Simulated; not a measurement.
Debugging a relaxation of cell and ions of NaLa, space group P-6m2 (the Python package of the program (0.2.0)).

The cells in order, each with its output:

```python
import dft
from ase import Atoms
from ase.data import atomic_numbers
from ase.io import write
import matplotlib.pyplot as plt
import numpy as np
import spglib
```

```python
SMEARING = "Marzari-Vanderbilt"
SIGMA = 0.15
```

```python
def edges_and_angles(cell):
    cell = np.asarray(cell)
    a, b, c = np.linalg.norm(cell, axis=1)
    cosines = cell[1] @ cell[2] / (b * c), cell[0] @ cell[2] / (a * c), cell[0] @ cell[1] / (a * b)
    return (a, b, c, *np.degrees(np.arccos(cosines)))
```

```python
lattice = dft.Lattice.of(
    (3.60625077, 0.0, 0.0),
    (-1.80312538, 3.12310478, 0.0),
    (0.0, 0.0, 6.483782),
)
sites = [
    ("Na", (0.0, 0.0, 0.0)),
    ("La", (1 / 3, 2 / 3, 0.5)),
]
cell = dft.Crystal(lattice=lattice)
for symbol, position in sites:
    cell = cell.atom(symbol, position)
```

```python
len(cell.resolved().sites)
```

    2

```python
setup = (
    cell.calculation()
    .functional(dft.Functional.PBE)
    .basis(35 * dft.Ry)
    .occupations(SMEARING, width=SIGMA)
    .relax(max_steps=30, fix_cell=["a", "angles"])
    .density()
)
steps = []
```

```python
def collect(event):
    if event["event"] == "relax_step":
        steps.append(event["data"])
```

```python
out = setup.session().plan().execute(on_event=collect)
r = out.report
```

    Traceback (most recent call last):
      File "<cell 8>", line 1, in <module>
        out = setup.session().plan().execute(on_event=collect)
              ~~~~~~~~~~~~~^^
      ...
    dft.errors.InputError: no k-points: add .kpoints(mesh), or .kpoints with spacing=, density= or length=, or points= for k-points listed one by one  [kpoints.mp_grid]

What is wrong, and how is it mended?

The fault: the k-points aren't stated. The change:

```diff
--- before
+++ after
@@
 # %%
+MESH = (7, 7, 4)
 SMEARING = "Marzari-Vanderbilt"
@@
     .basis(35 * dft.Ry)
+    .kpoints(*MESH)
     .occupations(SMEARING, width=SIGMA)
```

Run as a notebook:

(earlier cells as before)

**Cell 2**
```python
MESH = (7, 7, 4)
SMEARING = "Marzari-Vanderbilt"
SIGMA = 0.15
```

**Cell 3**
```python
def edges_and_angles(cell):
    cell = np.asarray(cell)
    a, b, c = np.linalg.norm(cell, axis=1)
    cosines = cell[1] @ cell[2] / (b * c), cell[0] @ cell[2] / (a * c), cell[0] @ cell[1] / (a * b)
    return (a, b, c, *np.degrees(np.arccos(cosines)))
```

**Cell 4**
```python
lattice = dft.Lattice.of(
    (3.60625077, 0.0, 0.0),
    (-1.80312538, 3.12310478, 0.0),
    (0.0, 0.0, 6.483782),
)
sites = [
    ("Na", (0.0, 0.0, 0.0)),
    ("La", (1 / 3, 2 / 3, 0.5)),
]
cell = dft.Crystal(lattice=lattice)
for symbol, position in sites:
    cell = cell.atom(symbol, position)
```

**Cell 5**
```python
len(cell.resolved().sites)
```
Output:
```text
2
```

**Cell 6**
```python
setup = (
    cell.calculation()
    .functional(dft.Functional.PBE)
    .basis(35 * dft.Ry)
    .kpoints(*MESH)
    .occupations(SMEARING, width=SIGMA)
    .relax(max_steps=30, fix_cell=["a", "angles"])
    .density()
)
steps = []
```

**Cell 7**
```python
def collect(event):
    if event["event"] == "relax_step":
        steps.append(event["data"])
```

**Cell 8**
```python
out = setup.session().plan().execute(on_event=collect)
r = out.report
```
Output:
```text
DeckWarning: crystal.symmetry: narrowed to the stabiliser of the fixed cell quantities (relax.cell.fix) — unitary ops 12 → 2. The narrowing is safe, since a smaller group never makes results wrong: the run goes on under it, on as many k-points as the starting group would need, or more. Excluded: 10 operations that would move a fixed cell quantity at a test strain (relax.cell.fix fixes a, alpha, beta, gamma). The cell can leave their symmetry as it relaxes.
```

**Cell 9**
```python
r["published_state_doubts"]
```
Output:
```text
[]
```

**Cell 10**
```python
[(site.symbol, site.position_frac.round(4).tolist()) for site in out.lattice.sites]
```
Output:
```text
[(<Element.NA: 'Na'>, [-0.0025, -0.0025, 0.0]), (<Element.LA: 'La'>, [0.3358, 0.6691, 0.5])]
```

**Cell 11**
```python
print("step   energy (eV)     max comp. (eV/A)   P (GPa)  SCF")
for s in steps:
    print(f"{s['step']:4d} {s['lagrangian_ev']:15.5f} {s['allowed_force_max_ev_ang']:12.4f} {s['pressure_gpa']:10.3f} {s['n_scf']:5d}")
```
Output:
```text
step   energy (eV)     max comp. (eV/A)   P (GPa)  SCF
   1     -7736.19907       0.0000     -0.263     7
   2     -7736.19996       0.0027     -0.205     5
   3     -7736.20038       0.0037     -0.146     5
   4     -7736.20036       0.0037     -0.146     5
```

**Cell 12**
```python
first, last = steps[0], steps[-1]
symbols = [site.symbol for site in out.lattice.sites]
print(f"energy gained {first['lagrangian_ev'] - last['lagrangian_ev']:.4f} eV in {len(steps) - 1} steps")
for label, vectors in (("before", first["cell_ang"]), ("after", out.lattice.cell_ang)):
    print(label, "a b c (A) {:.4f} {:.4f} {:.4f}  angles {:.2f} {:.2f} {:.2f}".format(*edges_and_angles(vectors)), f" V = {abs(np.linalg.det(vectors)):.3f} A^3")
print("final stress xx yy zz (GPa, compression positive):", np.round(np.diag(r["stress_gpa"]), 3) + 0.0)
```
Output:
```text
energy gained 0.0013 eV in 3 steps
before a b c (A) 3.6063 3.6063 6.4838  angles 90.00 90.00 120.00  V = 73.025 A^3
after a b c (A) 3.6063 3.5688 6.5171  angles 90.00 90.00 120.00  V = 72.637 A^3
final stress xx yy zz (GPa, compression positive): [-0.426 -0.039  0.026]
```

**Cell 13**
```python
fractions = [site.position_frac for site in out.lattice.sites]
numbers = [atomic_numbers[s] for s in symbols]
for tolerance in (1e-3, 1e-2, 1e-1):
    print(f"space group at {tolerance} A:", spglib.get_spacegroup((out.lattice.cell_ang, fractions, numbers), symprec=tolerance))

relaxed = Atoms(symbols, positions=[site.position_ang for site in out.lattice.sites], cell=out.lattice.cell_ang, pbc=True)
write("relaxed.vasp", relaxed, format="vasp")
```
Output:
```text
space group at 0.001 A: Pm (6)
space group at 0.01 A: Pm (6)
space group at 0.1 A: P-6m2 (187)
```

**Cell 14**
```python
fig, (top, bottom) = plt.subplots(2, 1, sharex=True, figsize=(4.5, 4))
top.plot([s["lagrangian_ev"] - last["lagrangian_ev"] for s in steps], "o-")
top.set_ylabel("E - E(final) (eV)")
bottom.semilogy([max(s["allowed_force_max_ev_ang"], 1e-6) for s in steps], "s-")
bottom.set(xlabel="step", ylabel="largest force (eV/A)")
fig.tight_layout()
fig.savefig("relax.png", dpi=100)
```

**Cell 15**
```python
energy = r["free_energy_ev"]
print("NaLa: {:.6f} eV = {:.6f} Ry = {:.6f} Ha".format(energy, energy / 13.605693, energy / 27.211386))
print("Fermi level {:.4f} eV, {} k-points, {} symmetry operations".format(r["fermi_energy_ev"], r["n_kpoints"], r["n_symmetry_ops"]))

rho = out.density()
total = sum(ch.density_e_per_ang3 for ch in rho.channels[:2]) if len(rho.channels) < 3 else rho.channels[0].density_e_per_ang3
print("grid", rho.dims, "electrons", round(float(total.mean() * rho.cell_volume_ang3), 4))
print(f"density range {total.min():.4f} to {total.max():.4f} e/A^3")
print(np.array2string(total[:: max(rho.dims[0] // 8, 1), :: max(rho.dims[1] // 8, 1), 0], precision=3, suppress_small=True))
```
Output:
```text
NaLa: -7736.200356 eV = -568.600244 Ry = -284.300122 Ha
Fermi level 6.5460 eV, 75 k-points, 2 symmetry operations
grid (27, 27, 48) electrons 20.0
density range 0.0314 to 20.7294 e/A^3
[[20.729  8.753  0.348  0.048  0.034  0.034  0.05   0.371  9.136]
 [ 8.567  8.47   0.847  0.076  0.036  0.033  0.036  0.078  0.88 ]
 [ 0.329  0.788  0.328  0.075  0.036  0.033  0.033  0.036  0.075]
 [ 0.047  0.073  0.073  0.047  0.035  0.033  0.031  0.033  0.035]
 [ 0.034  0.036  0.037  0.036  0.034  0.033  0.033  0.033  0.033]
 [ 0.034  0.034  0.034  0.034  0.034  0.034  0.035  0.036  0.035]
 [ 0.048  0.036  0.034  0.033  0.034  0.037  0.049  0.078  0.077]
 [ 0.35   0.077  0.037  0.034  0.034  0.038  0.082  0.372  0.917]
 [ 8.957  0.881  0.077  0.036  0.034  0.037  0.082  0.984  9.244]]
```

It writes `relaxed.vasp`:
```text
Na La
 1.0000000000000000
     3.6062343754440414    0.0108742203282960    0.0000000000000000
    -1.7936998316973229    3.0852567973452540    0.0000000000000000
     0.0000000000000000    0.0000000000000000    6.5170836063513935
 Na  La
   1   1
Cartesian
 -0.0044519297268849 -0.0076450325348626  0.0000000000000000
  0.0107301670766833  2.0681076375411309  3.2585418031756967
```

Notes:
- Total energies depend on the potentials; only differences at equal settings carry meaning. A total without «per atom» is that of the cell as typed.
- Part of the cell is held or a pressure is applied, so the end point needn't be the zero-pressure lattice.
- The mesh is modest for a metal, so energies can be off by several to tens of meV an atom and pressures by half a GPa or more; differences at equal mesh fare better.
- Only differences from the Fermi energy are physical; the zero of the scale is a convention.
- Energies along a relaxation are free energies. Rows at an unchanged volume are solved on a plane-wave basis chosen afresh for that cell, so the energy jumps there and such rows are no steps of the walk.
- Densities and potentials on the grid are those of the valence electrons, and inside the cores they hang on the potentials used.
- The structure comes from a database of computed cells and needn't be a stable or known phase.
- Warnings are shown shortened and without file and line.
- Finished in 32 s on 1 thread of Arm Neoverse V1, with other jobs on the host, peak memory 0.58 GiB.
